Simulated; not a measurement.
# C₄HF₅: one molecule under many settings, part 2 of 2

Gaussian basis; the settings change from run to run.

**7. PBE/def2-TZVPP**

Options: atoms shaken by 0.08 Å.

File in.yaml:

```yaml
crystal:
  periodic: [false, false, false]
  atoms:
    - {symbol: F, position_ang: [-1.331941, -1.789133, 0.545688]}
    - {symbol: C, position_ang: [-0.670226, -0.889696, 0.281691]}
    - {symbol: C, position_ang: [-0.747170, 0.257945, 0.851149]}
    - {symbol: F, position_ang: [-1.288867, 1.252749, 1.684833]}
    - {symbol: C, position_ang: [0.374232, 0.808206, -0.106611]}
    - {symbol: F, position_ang: [0.261039, 1.730384, -1.143930]}
    - {symbol: F, position_ang: [1.655729, 1.227611, 0.674643]}
    - {symbol: C, position_ang: [0.370558, -0.658463, -0.587907]}
    - {symbol: F, position_ang: [0.179357, -0.691481, -1.984917]}
    - {symbol: H, position_ang: [1.269853, -1.090667, -0.442935]}
basis:
  gaussian: {orbitals: def2-TZVPP}
hamiltonian: {xc: {name: PBE}}
```

Run with:

```console
$ dft run in.yaml --threads 4 --pin off --events-out ev --progress --plain --max-ram 11315MiB
```

What it wrote:

```text
Functional definition: PBE
  name "PBE"
  cite "Perdew, Burke & Ernzerhof, Phys. Rev. Lett. 77, 3865 (1996) doi:10.1103/PhysRevLett.77.3865"
  parent pbe
  parameter kappa = 0.804
  parameter beta = 0.06672455060314922
  exchange = pbe_x(kappa = kappa, mu = beta*pi^2/3)
  correlation = pbe_c(beta = beta)
1559 factors; their error is unknown
mean field evaluation 1: about -17726.2053 eV, gradient 6.2e1 eV
mean field evaluation 2: about -17720.6902 eV, gradient 7.8e1 eV
mean field evaluation 4: about -17733.3067 eV, gradient 6.2e0 eV
mean field evaluation 8: about -17733.3694 eV, gradient 6.5e-2 eV
mean field evaluation 16: about -17733.3293 eV, gradient 6.0e-4 eV
mean field -17733.32934797 eV, -651.6878334557 hartree, gradient 7.3e-5 eV, S^2 0.000000; 0 other end points of the search recorded, 0 dependent functions left out
reference -17733.32937618 eV, -651.6878344921 hartree; 35, 35 occupied and 258, 258 virtual orbitals, 1559 factors
Total energy: -17733.32937618 eV, -651.6878344921 hartree
```

Run time: 1.5 s. Hardware: 4 threads of Intel Xeon 6975P-C, shared host.

**8. r2SCAN50/6-31G***

Set apart from the defaults: charge +1, multiplicity 2, D3(BJ) dispersion, the search for lower states set to off.

File in.yaml:

```yaml
crystal:
  periodic: [false, false, false]
  atoms:
    - {symbol: F, position_ang: [-1.418847, -1.887771, 0.580140]}
    - {symbol: C, position_ang: [-0.707166, -0.824179, 0.327320]}
    - {symbol: C, position_ang: [-0.685600, 0.422217, 0.799680]}
    - {symbol: F, position_ang: [-1.328431, 1.074972, 1.728971]}
    - {symbol: C, position_ang: [0.457729, 0.824927, -0.072137]}
    - {symbol: F, position_ang: [0.218165, 1.753842, -1.007933]}
    - {symbol: F, position_ang: [1.586019, 1.188960, 0.571363]}
    - {symbol: C, position_ang: [0.445907, -0.641781, -0.604397]}
    - {symbol: F, position_ang: [0.157498, -0.758507, -1.931565]}
    - {symbol: H, position_ang: [1.357826, -1.203781, -0.388542]}
basis:
  gaussian: {orbitals: "6-31G*"}
total_charge: 1
magnetization: {spin_polarized: true, initial_magnetization: 1}
hamiltonian: {xc: {name: r2SCAN50}, dispersion: d3bj}
scf: {lower_state_search: off}
output: {forces: true}
```

Same command.

What it wrote:

```text
Warning: the engine holds no damping parameters fitted to this dispersion correction and functional, so the run takes those fitted to r2scan50 beside the three-body term, which d3bj leaves out (hamiltonian.dispersion, under Limitations)
Functional definition: r2SCAN50
  name "r2SCAN50"
  cite "Bursch, Neugebauer, Ehlert & Grimme, J. Chem. Phys. 156, 134105 (2022) doi:10.1063/5.0086040"
  cite "Furness, Kaplan, Ning, Perdew & Sun, J. Phys. Chem. Lett. 11, 8208 (2020) doi:10.1021/acs.jpclett.0c02405"
  cite "Furness, Kaplan, Ning, Perdew & Sun, J. Phys. Chem. Lett. 11, 9248 (2020) doi:10.1021/acs.jpclett.0c03077"
  parent r2scan
  parameter a = 0.5
  parameter k0 = 0.174
  parameter k1 = 0.065
  parameter a1 = 4.9479
  exchange = (1 - a)*r2scan_x(k0 = k0, k1 = k1, a1 = a1) + a*exact_x
  correlation = r2scan_c
these checks for a lower state are left out or cut short: stability, starts, cluster_reference, orbital_swaps, neighbouring_geometries, increment
1242 factors; integrals over basis functions are off by at most 1.2e-3 eV
mean field evaluation 1: about -17718.0514 eV, gradient 3.8e1 eV
mean field evaluation 2: about -17716.8371 eV, gradient 4.4e1 eV
mean field evaluation 4: about -17722.5829 eV, gradient 1.9e0 eV
mean field evaluation 8: about -17722.6164 eV, gradient 2.0e-1 eV
mean field evaluation 16: about -17722.6183 eV, gradient 4.3e-3 eV
mean field -17722.61830233 eV, -651.2942097887 hartree, gradient 8.0e-6 eV, S^2 0.754756; 0 other end points of the search recorded, 0 dependent functions left out
the calculation of the forces begins
reference -17722.61830472 eV, -651.2942098764 hartree; 35, 34 occupied and 102, 103 virtual orbitals, 1242 factors
Total energy: -17722.68719045 eV, -651.2967413802 hartree
Atom 0 at    -1.418847    -1.887771     0.580140 Å, force     1.508369     2.844202    -0.449122 eV/Å
Atom 1 at    -0.707166    -0.824179     0.327320 Å, force    -1.775359    -6.912100    -0.995504 eV/Å
Atom 2 at    -0.685600     0.422217     0.799680 Å, force    -1.701365     5.655033     4.191598 eV/Å
Atom 3 at    -1.328431     1.074972     1.728971 Å, force     1.363217    -1.858615    -2.290270 eV/Å
Atom 4 at     0.457729     0.824927    -0.072137 Å, force     2.649714     2.075151    -1.589670 eV/Å
Atom 5 at     0.218165     1.753842    -1.007933 Å, force    -0.378766    -1.411498     1.277981 eV/Å
Atom 6 at     1.586019     1.188960     0.571363 Å, force    -1.750080    -0.891898    -0.372513 eV/Å
Atom 7 at     0.445907    -0.641781    -0.604397 Å, force     0.305148     0.282086    -1.850686 eV/Å
Atom 8 at     0.157498    -0.758507    -1.931565 Å, force    -0.001457     0.183390     1.734660 eV/Å
Atom 9 at     1.357826    -1.203781    -0.388542 Å, force    -0.219421     0.034248     0.343525 eV/Å
Dipole moment:    -0.212859    -0.520770     0.490214 e Å
Checks for a lower state left out: stability, starts, cluster_reference, orbital_swaps, neighbouring_geometries, increment
```

It took 3.2 s on 4 threads of Intel Xeon 6975P-C, shared host.

Largest force 7.242 eV/Å, ⟨S²⟩ 0.755.

**9. BHLYP/pcseg-2**

This run has coordinates scaled by 1.25, D3(BJ) dispersion, relativity set to scalar.

File in.yaml:

```yaml
crystal:
  periodic: [false, false, false]
  atoms:
    - {symbol: F, position_ang: [-1.773559, -2.359714, 0.725174]}
    - {symbol: C, position_ang: [-0.883958, -1.030224, 0.409150]}
    - {symbol: C, position_ang: [-0.857000, 0.527772, 0.999600]}
    - {symbol: F, position_ang: [-1.660538, 1.343715, 2.161213]}
    - {symbol: C, position_ang: [0.572161, 1.031159, -0.090171]}
    - {symbol: F, position_ang: [0.272707, 2.192303, -1.259916]}
    - {symbol: F, position_ang: [1.982523, 1.486200, 0.714204]}
    - {symbol: C, position_ang: [0.557384, -0.802226, -0.755496]}
    - {symbol: F, position_ang: [0.196872, -0.948133, -2.414457]}
    - {symbol: H, position_ang: [1.697282, -1.504726, -0.485678]}
basis:
  gaussian: {orbitals: pcseg-2}
hamiltonian: {xc: {name: BHLYP}, dispersion: d3bj, pseudopotentials: {relativity: scalar}}
```

The command is unchanged.

What it wrote:

```text
Functional definition: BHLYP
  name "BHLYP"
  cite "Becke, J. Chem. Phys. 98, 1372 (1993) doi:10.1063/1.464304"
  cite "Becke, Phys. Rev. A 38, 3098 (1988) doi:10.1103/PhysRevA.38.3098"
  cite "Lee, Yang & Parr, Phys. Rev. B 37, 785 (1988) doi:10.1103/PhysRevB.37.785"
  parameter a = 0.5
  exchange = (1 - a)*b88_x + a*exact_x
  correlation = lyp_c
1596 factors; their error is unknown
mean field evaluation 1: about -17733.7142 eV, gradient 6.7e1 eV
mean field evaluation 2: about -17702.4299 eV, gradient 1.6e2 eV
mean field evaluation 4: about -17742.9730 eV, gradient 5.5e0 eV
mean field evaluation 8: about -17743.0472 eV, gradient 1.5e-1 eV
mean field evaluation 16: about -17743.1448 eV, gradient 2.8e-3 eV
mean field -17743.14476557 eV, -652.0485433992 hartree, gradient 7.0e-5 eV, S^2 0.000000; 0 other end points of the search recorded, 0 dependent functions left out
reference -17743.14496447 eV, -652.0485507087 hartree; 35, 35 occupied and 249, 249 virtual orbitals, 1596 factors
Total energy: -17743.39146009 eV, -652.0576092555 hartree
Relativity: scalar
```

It took 2.4 s on 4 threads of Intel Xeon 6975P-C, shared host; peak memory 0.65 GiB.

**10. PBE0/def2-mTZVPP**

Set apart from the defaults: D3(BJ) dispersion, high accuracy.

File in.yaml:

```yaml
crystal:
  periodic: [false, false, false]
  atoms:
    - {symbol: F, position_ang: [-1.418847, -1.887771, 0.580140]}
    - {symbol: C, position_ang: [-0.707166, -0.824179, 0.327320]}
    - {symbol: C, position_ang: [-0.685600, 0.422217, 0.799680]}
    - {symbol: F, position_ang: [-1.328431, 1.074972, 1.728971]}
    - {symbol: C, position_ang: [0.457729, 0.824927, -0.072137]}
    - {symbol: F, position_ang: [0.218165, 1.753842, -1.007933]}
    - {symbol: F, position_ang: [1.586019, 1.188960, 0.571363]}
    - {symbol: C, position_ang: [0.445907, -0.641781, -0.604397]}
    - {symbol: F, position_ang: [0.157498, -0.758507, -1.931565]}
    - {symbol: H, position_ang: [1.357826, -1.203781, -0.388542]}
basis:
  gaussian: {orbitals: def2-mTZVPP}
hamiltonian: {xc: {name: PBE0}, dispersion: d3bj}
accuracy: high
output: {forces: true}
```

Launched as before.

What it wrote:

```text
Functional definition: PBE0
  name "PBE0"
  cite "Adamo & Barone, J. Chem. Phys. 110, 6158 (1999) doi:10.1063/1.478522"
  cite "Perdew, Burke & Ernzerhof, Phys. Rev. Lett. 77, 3865 (1996) doi:10.1103/PhysRevLett.77.3865"
  parent pbe
  parameter a = 0.25
  parameter kappa = 0.804
  parameter beta = 0.06672455060314922
  exchange = (1 - a)*pbe_x(kappa = kappa, mu = beta*pi^2/3) + a*exact_x
  correlation = pbe_c(beta = beta)
4079 factors; integrals over basis functions are off by at most 2.8e-8 eV
mean field evaluation 1: about -17732.4005 eV, gradient 4.4e1 eV
mean field evaluation 2: about -17733.2312 eV, gradient 4.0e1 eV
mean field evaluation 4: about -17735.4477 eV, gradient 1.9e0 eV
mean field evaluation 8: about -17735.7998 eV, gradient 4.0e-1 eV
mean field evaluation 16: about -17735.8001 eV, gradient 4.6e-4 eV
mean field -17735.80010210 eV, -651.7786319952 hartree, gradient 9.0e-8 eV, S^2 0.000000; 0 other end points of the search recorded, 0 dependent functions left out
the calculation of the forces begins
reference -17735.80010419 eV, -651.7786320720 hartree; 35, 35 occupied and 166, 166 virtual orbitals, 4079 factors
Total energy: -17735.97345567 eV, -651.7850026214 hartree
Atom 0 at    -1.418847    -1.887771     0.580140 Å, force    -0.062712    -0.109752     0.015416 eV/Å
Atom 1 at    -0.707166    -0.824179     0.327320 Å, force     0.002932     0.113154     0.023473 eV/Å
Atom 2 at    -0.685600     0.422217     0.799680 Å, force    -0.000745    -0.087296    -0.046758 eV/Å
Atom 3 at    -1.328431     1.074972     1.728971 Å, force    -0.049123     0.070449     0.086882 eV/Å
Atom 4 at     0.457729     0.824927    -0.072137 Å, force    -0.044672    -0.003245     0.010235 eV/Å
Atom 5 at     0.218165     1.753842    -1.007933 Å, force    -0.036363     0.080071    -0.093499 eV/Å
Atom 6 at     1.586019     1.188960     0.571363 Å, force     0.111797     0.014165     0.066597 eV/Å
Atom 7 at     0.445907    -0.641781    -0.604397 Å, force     0.090664    -0.066463     0.051831 eV/Å
Atom 8 at     0.157498    -0.758507    -1.931565 Å, force    -0.025188    -0.003490    -0.112710 eV/Å
Atom 9 at     1.357826    -1.203781    -0.388542 Å, force     0.013410    -0.007592    -0.001468 eV/Å
Dipole moment:     0.061923    -0.256751     0.209685 e Å
```

It took 8 s on 4 threads of Intel Xeon 6975P-C, shared host; peak memory 1.4 GiB.

Largest force 0.131 eV/Å, dipole 1.62 D.

**11. All runs side by side**

```csv
level,charge,multiplicity,geometry,functions,energy (eV),time
BHLYP/aug-cc-pVDZ,0,3,relaxed,216,-17736.594,5.5 s
PBE/x2c-TZVPPall,0,1,scaled,293,-17749.226,2.9 s
wB97X-V/def2-SVP,0,1,relaxed,131,-17727.022,16 s
r2SCAN0/def2-mTZVPP,0,1,relaxed,201,-17755.907,2.1 s
rPW86-PBE/cc-pVTZ-DK,0,1,relaxed,284,-17790.313,12 s
PBE/def2-TZVPP,0,1,shaken,293,-17733.329,1.5 s
r2SCAN50/6-31G*,1,2,relaxed,137,-17722.687,3.2 s
BHLYP/pcseg-2,0,1,scaled,284,-17743.391,2.4 s
PBE0/def2-mTZVPP,0,1,relaxed,201,-17735.973,8 s
```

**12. Results**

This closing draws on all 2 parts.

| quantity | value |
| --- | --- |
| runs | 9 |
| quickest | PBE/def2-TZVPP, 1.5 s |
| slowest | wB97X-V/def2-SVP, 16 s |
| spread of total energies, same state and geometry | 63.3 eV |
| dipole, same state and geometry | 1.50 to 1.62 D |

What this shows: Run time spans a factor of 11, from PBE/def2-TZVPP to wB97X-V/def2-SVP. The jobs differ in tasks and options as well as level. The totals spread over 63 eV; they can't be compared across methods or bases. At the PBE0-D4/def2-TZVP geometry and in the same state, runs without warnings or point charges leave forces up to 1.24 eV/Å (rPW86-PBE/cc-pVTZ-DK). At that geometry and state the dipole changes by 8 % between the lowest and highest value.
